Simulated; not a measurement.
# C2H4OSi: one molecule under many settings

Aim: run C2H4OSi under a spread of inputs, and see what each costs and gives.

Method: the settings change from run to run; program: unnamed code, Gaussian basis.

### 1 The geometry

The structure was relaxed beforehand with PBE0-D4 in a triple-zeta def2 set.

SMILES `C=C1O[SiH2]1`, 8 atoms, charge 0, spin multiplicity 1.

Atoms are counted from 1 here; the program's logs count them from 0.

Bond lengths: C1–C2 1.318 Å, C1–H5 1.081 Å, C1–H6 1.085 Å, C2–O3 1.402 Å, C2–Si4 1.776 Å, O3–Si4 1.690 Å, Si4–H7 1.477 Å, Si4–H8 1.477 Å. Angles: C2–C1–H5 119.8°, C2–C1–H6 121.2°, H5–C1–H6 119.0°, C1–C2–O3 130.2°, C1–C2–Si4 166.9°, O3–C2–Si4 63.0°, C2–O3–Si4 69.4°, C2–Si4–O3 47.7°, C2–Si4–H7 122.6°, C2–Si4–H8 122.6°, O3–Si4–H7 116.5°, O3–Si4–H8 116.5°, H7–Si4–H8 113.2°.

### 2 PBE/aug-cc-pVDZ

Contents of in.yaml:

```yaml
crystal:
  periodic: [false, false, false]
  atoms:
    - {symbol: C, position_ang: [-0.192482, 1.601689, -0.218418]}
    - {symbol: C, position_ang: [0.005496, 0.322160, 0.026940]}
    - {symbol: O, position_ang: [0.565590, -0.307698, 1.147807]}
    - {symbol: Si, position_ang: [0.105653, -1.450532, -0.009454]}
    - {symbol: H, position_ang: [-0.644613, 1.906910, -1.151791]}
    - {symbol: H, position_ang: [0.090496, 2.361883, 0.501499]}
    - {symbol: H, position_ang: [1.198409, -2.171972, -0.693166]}
    - {symbol: H, position_ang: [-1.036350, -2.319540, 0.340782]}
basis:
  gaussian: {orbitals: aug-cc-pVDZ}
hamiltonian: {xc: {name: PBE}}
```

Command:

```bash
> dft run in.yaml --threads 2 --pin off --events-out ev --progress --plain --max-ram 4352MiB
```

Standard output:

```text
Functional definition: PBE
  name "PBE"
  cite "Perdew, Burke & Ernzerhof, Phys. Rev. Lett. 77, 3865 (1996) doi:10.1103/PhysRevLett.77.3865"
  parent pbe
  parameter kappa = 0.804
  parameter beta = 0.06672455060314922
  exchange = pbe_x(kappa = kappa, mu = beta*pi^2/3)
  correlation = pbe_c(beta = beta)
1210 factors; their error is unknown
mean field evaluation 1: about -12042.1406 eV, gradient 6.7e1 eV
mean field evaluation 2: about -11944.2834 eV, gradient 1.8e2 eV
mean field evaluation 4: about -12051.0825 eV, gradient 3.4e1 eV
mean field evaluation 8: about -12053.6073 eV, gradient 3.2e-1 eV
mean field evaluation 16: about -12053.5507 eV, gradient 3.4e-5 eV
mean field -12053.55074783 eV, -442.9598197927 hartree, gradient 3.4e-5 eV, S^2 0.000000; 0 other end points of the search recorded, 0 dependent functions left out
reference -12053.55081870 eV, -442.9598223969 hartree; 19, 19 occupied and 113, 113 virtual orbitals, 1210 factors
Total energy: -12053.55081870 eV, -442.9598223969 hartree
```

It took 1.8 s on 2 threads of Arm Neoverse V1, shared host.

### 3 PBE0-DH/def2-SVPD

Edit in.yaml of step 2 so:

```diff
@@ -12,3 +12,4 @@
 basis:
-  gaussian: {orbitals: aug-cc-pVDZ}
-hamiltonian: {xc: {name: PBE}}
+  gaussian: {orbitals: def2-SVPD}
+hamiltonian: {xc: {name: PBE0-DH}}
+output: {forces: true}
```

The command is unchanged.

Standard output:

```text
Functional definition: PBE0-DH
  name "PBE0-DH"
  cite "Brémond & Adamo, J. Chem. Phys. 135, 024106 (2011) doi:10.1063/1.3604569"
  cite "Perdew, Burke & Ernzerhof, Phys. Rev. Lett. 77, 3865 (1996) doi:10.1103/PhysRevLett.77.3865"
  parameter a = 1/2
  parameter c = 1/8
  exchange = (1 - a)*pbe_x + a*exact_x
  correlation = (1 - c)*pbe_c + c*(mp2_os + mp2_ss)
1173 factors; integrals over basis functions are off by at most 8.6e-4 eV
mean field evaluation 1: about -12041.0314 eV, gradient 4.3e1 eV
mean field evaluation 2: about -12041.1558 eV, gradient 4.2e1 eV
mean field evaluation 4: about -12045.0764 eV, gradient 8.4e0 eV
mean field evaluation 8: about -12045.2230 eV, gradient 5.0e-1 eV
mean field evaluation 16: about -12045.2236 eV, gradient 5.5e-5 eV
mean field -12045.22361866 eV, -442.6538034400 hartree, gradient 6.0e-6 eV, S^2 0.000000; 0 other end points of the search recorded, 0 dependent functions left out
8 core orbitals not correlated: weight in the atoms' cores, before any rotation towards them, 1.000 or more for the frozen orbitals, at most 0.000 for the correlated occupied ones
reference -12045.22363975 eV, -442.6538042151 hartree; 11, 11 occupied and 100, 100 virtual orbitals, 1173 factors
second order -19.40411274 eV of doubles, -0.00000000 eV of singles
the calculation of the forces begins
Total energy: -12047.64915385 eV, -442.7429402139 hartree
Atom 0 at    -0.192482     1.601689    -0.218418 Å, force    -0.030315     0.216541    -0.034459 eV/Å
Atom 1 at     0.005496     0.322160     0.026940 Å, force     0.141091    -0.191873     0.278705 eV/Å
Atom 2 at     0.565590    -0.307698     1.147807 Å, force     0.082939     0.536101     0.254663 eV/Å
Atom 3 at     0.105653    -1.450532    -0.009454 Å, force    -0.164128    -0.733048    -0.459766 eV/Å
Atom 4 at    -0.644613     1.906910    -1.151791 Å, force    -0.075186     0.035594    -0.158151 eV/Å
Atom 5 at     0.090496     2.361883     0.501499 Å, force     0.045250     0.096505     0.111940 eV/Å
Atom 6 at     1.198409    -2.171972    -0.693166 Å, force    -0.004206     0.019843     0.005618 eV/Å
Atom 7 at    -1.036350    -2.319540     0.340782 Å, force     0.004555     0.020337     0.001450 eV/Å
Dipole moment:    -0.108313    -0.329866    -0.281153 e Å
```

Wall time 7 s (2 threads of Arm Neoverse V1, shared host).

Largest force 0.881 eV/Å, dipole 2.15 D.

### 4 B3LYP/STO-3G

Options: atoms shaken by 0.15 Å.

Contents of in.yaml:

```yaml
crystal:
  periodic: [false, false, false]
  atoms:
    - {symbol: C, position_ang: [-0.192993, 1.681421, -0.206271]}
    - {symbol: C, position_ang: [0.117291, 0.385729, -0.107886]}
    - {symbol: O, position_ang: [0.722798, -0.635832, 1.083757]}
    - {symbol: Si, position_ang: [0.380340, -1.469818, 0.286297]}
    - {symbol: H, position_ang: [-0.583024, 1.842047, -1.214676]}
    - {symbol: H, position_ang: [0.195824, 2.385861, 0.543207]}
    - {symbol: H, position_ang: [1.076378, -2.316398, -0.682958]}
    - {symbol: H, position_ang: [-0.918603, -2.470433, 0.368431]}
basis:
  gaussian: {orbitals: STO-3G}
hamiltonian: {xc: {name: B3LYP}}
```

Launched as before.

Standard output:

```text
Functional definition: B3LYP
  name "B3LYP"
  cite "Stephens, Devlin, Chabalowski & Frisch, J. Phys. Chem. 98, 11623 (1994) doi:10.1021/j100096a001"
  cite "Becke, Phys. Rev. A 38, 3098 (1988) doi:10.1103/PhysRevA.38.3098"
  cite "Lee, Yang & Parr, Phys. Rev. B 37, 785 (1988) doi:10.1103/PhysRevB.37.785"
  cite "Vosko, Wilk & Nusair, Can. J. Phys. 58, 1200 (1980) doi:10.1139/p80-159"
  parameter a0 = 0.2
  parameter ax = 0.72
  parameter ac = 0.81
  exchange = (1 - a0 - ax)*slater_x + ax*b88_x + a0*exact_x
  correlation = (1 - ac)*vwn_rpa_c + ac*lyp_c
365 factors; integrals over basis functions are off by at most 2.9e-5 eV
mean field evaluation 1: about -11901.9516 eV, gradient 2.5e1 eV
mean field evaluation 2: about -11900.8456 eV, gradient 3.6e1 eV
mean field evaluation 4: about -11904.2078 eV, gradient 1.4e0 eV
mean field evaluation 8: about -11904.1581 eV, gradient 3.0e-2 eV
mean field -11904.15811171 eV, -437.4697416770 hartree, gradient 2.3e-5 eV, S^2 0.000000; 0 other end points of the search recorded, 0 dependent functions left out
reference -11904.15828544 eV, -437.4697480617 hartree; 19, 19 occupied and 9, 9 virtual orbitals, 365 factors
Total energy: -11904.15828544 eV, -437.4697480617 hartree
```

It took 0.5 s on 2 threads of Arm Neoverse V1, shared host.

### 5 RPBE/def2-TZVP

Set apart from the defaults: multiplicity 3, atoms shaken by 0.08 Å, D3(BJ) dispersion, high accuracy.

Contents of in.yaml:

```yaml
crystal:
  periodic: [false, false, false]
  atoms:
    - {symbol: C, position_ang: [-0.140139, 1.615705, -0.105065]}
    - {symbol: C, position_ang: [0.060658, 0.294523, 0.008933]}
    - {symbol: O, position_ang: [0.647216, -0.329763, 1.139159]}
    - {symbol: Si, position_ang: [0.118185, -1.382743, 0.001976]}
    - {symbol: H, position_ang: [-0.726618, 1.957488, -1.219089]}
    - {symbol: H, position_ang: [0.094840, 2.439070, 0.506931]}
    - {symbol: H, position_ang: [1.201387, -2.302945, -0.752608]}
    - {symbol: H, position_ang: [-1.074387, -2.501140, 0.365224]}
basis:
  gaussian: {orbitals: def2-TZVP}
magnetization: {spin_polarized: true, initial_magnetization: 2}
hamiltonian: {xc: {name: RPBE}, dispersion: d3bj}
accuracy: high
output: {forces: true}
```

Launched as before.

Standard output:

```text
Functional definition: RPBE
  name "RPBE"
  cite "Hammer, Hansen & Nørskov, Phys. Rev. B 59, 7413 (1999) doi:10.1103/PhysRevB.59.7413"
  cite "Perdew, Burke & Ernzerhof, Phys. Rev. Lett. 77, 3865 (1996) doi:10.1103/PhysRevLett.77.3865"
  parameter kappa = 0.804
  parameter beta = 0.06672455060314922
  exchange = rpbe_x(kappa = kappa, mu = beta*pi^2/3)
  correlation = pbe_c(beta = beta)
2789 factors; integrals over basis functions are off by at most 3.9e-9 eV
mean field evaluation 1: about -12035.3898 eV, gradient 6.2e1 eV
mean field evaluation 2: about -11717.8661 eV, gradient 2.1e2 eV
mean field evaluation 4: about -12049.4282 eV, gradient 4.6e1 eV
mean field evaluation 8: about -12058.8220 eV, gradient 3.4e-1 eV
mean field evaluation 16: about -12058.8154 eV, gradient 6.8e-4 eV
mean field evaluation 32: about -12058.3537 eV, gradient 1.7e0 eV
mean field -12058.81535325 eV, -443.1532904733 hartree, gradient 2.7e-8 eV, S^2 2.007870; 2 other end points of the search recorded, 0 dependent functions left out
the calculation of the forces begins
reference -12058.81535723 eV, -443.1532906197 hartree; 20, 18 occupied and 134, 136 virtual orbitals, 2789 factors
Total energy: -12059.70246834 eV, -443.1858913514 hartree
Atom 0 at    -0.140139     1.615705    -0.105065 Å, force    -3.293154     6.558654    -5.028657 eV/Å
Atom 1 at     0.060658     0.294523     0.008933 Å, force     0.832427    -4.407593    -0.118403 eV/Å
Atom 2 at     0.647216    -0.329763     1.139159 Å, force     1.248467     1.626724     2.897080 eV/Å
Atom 3 at     0.118185    -1.382743     0.001976 Å, force    -1.327974    -5.858071    -2.566999 eV/Å
Atom 4 at    -0.726618     1.957488    -1.219089 Å, force     1.738440    -0.883829     3.284537 eV/Å
Atom 5 at     0.094840     2.439070     0.506931 Å, force     0.411851     0.676794     1.038694 eV/Å
Atom 6 at     1.201387    -2.302945    -0.752608 Å, force    -0.774703     0.968754     0.624081 eV/Å
Atom 7 at    -1.074387    -2.501140     0.365224 Å, force     1.164646     1.318567    -0.130333 eV/Å
Dipole moment:    -0.061411     0.064153    -0.148887 e Å
```

Wall time 14 s (2 threads of Arm Neoverse V1, shared host); peak memory 0.61 GiB.

Largest force 8.897 eV/Å, dipole 0.83 D, ⟨S²⟩ 2.008.

### 6 PBE-QIDH/cc-pVTZ-DK

This run has charge -1, multiplicity 2, atoms shaken by 0.15 Å.

Contents of in.yaml:

```yaml
crystal:
  periodic: [false, false, false]
  atoms:
    - {symbol: C, position_ang: [-0.134028, 1.825669, 0.007040]}
    - {symbol: C, position_ang: [0.112438, 0.264874, 0.028864]}
    - {symbol: O, position_ang: [0.640582, -0.499793, 1.128219]}
    - {symbol: Si, position_ang: [0.355436, -1.520670, -0.106005]}
    - {symbol: H, position_ang: [-0.599056, 2.007920, -1.052853]}
    - {symbol: H, position_ang: [0.062220, 2.691605, 0.416150]}
    - {symbol: H, position_ang: [1.351123, -1.947400, -0.568730]}
    - {symbol: H, position_ang: [-0.899840, -2.144049, 0.437582]}
basis:
  gaussian: {orbitals: cc-pVTZ-DK}
total_charge: -1
magnetization: {spin_polarized: true, initial_magnetization: 1}
hamiltonian: {xc: {name: PBE-QIDH}}
```

Same command.

Standard output:

```text
Functional definition: PBE-QIDH
  name "PBE-QIDH"
  cite "Brémond, Sancho-García, Pérez-Jiménez & Adamo, J. Chem. Phys. 141, 031101 (2014) doi:10.1063/1.4890314"
  cite "Perdew, Burke & Ernzerhof, Phys. Rev. Lett. 77, 3865 (1996) doi:10.1103/PhysRevLett.77.3865"
  parameter a = 3^(-1/3)
  parameter c = 1/3
  exchange = (1 - a)*pbe_x + a*exact_x
  correlation = (1 - c)*pbe_c + c*(mp2_os + mp2_ss)
1043 factors; integrals over basis functions are off by at most 1.1e-3 eV
mean field evaluation 1: about -12057.1921 eV, gradient 2.0e1 eV
mean field evaluation 2: about -12057.2026 eV, gradient 2.0e1 eV
mean field evaluation 4: about -12059.6691 eV, gradient 2.8e0 eV
mean field evaluation 8: about -12059.7674 eV, gradient 3.0e-1 eV
mean field evaluation 16: about -12059.7762 eV, gradient 1.4e-1 eV
mean field evaluation 32: about -12059.4126 eV, gradient 5.1e0 eV
mean field -12059.81353964 eV, -443.1899731465 hartree, gradient 2.4e-6 eV, S^2 0.991271; 4 other end points of the search recorded, 0 dependent functions left out
8 core orbitals not correlated: weight in the atoms' cores, before any rotation towards them, 1.000 or more for the frozen orbitals, at most 0.000 for the correlated occupied ones
reference -12059.81355226 eV, -443.1899736104 hartree; 12, 11 occupied and 160, 161 virtual orbitals, 1043 factors
second order -21.31662646 eV of doubles, -0.00000000 eV of singles
Total energy: -12066.91909442 eV, -443.4510974683 hartree
Relativity: scalar
```

Run time: 19 s. Hardware: 2 threads of Arm Neoverse V1, shared host.

⟨S²⟩ 0.991. The spin excess of 0.24 shows a contaminated determinant.

[end of part 1 of 2]
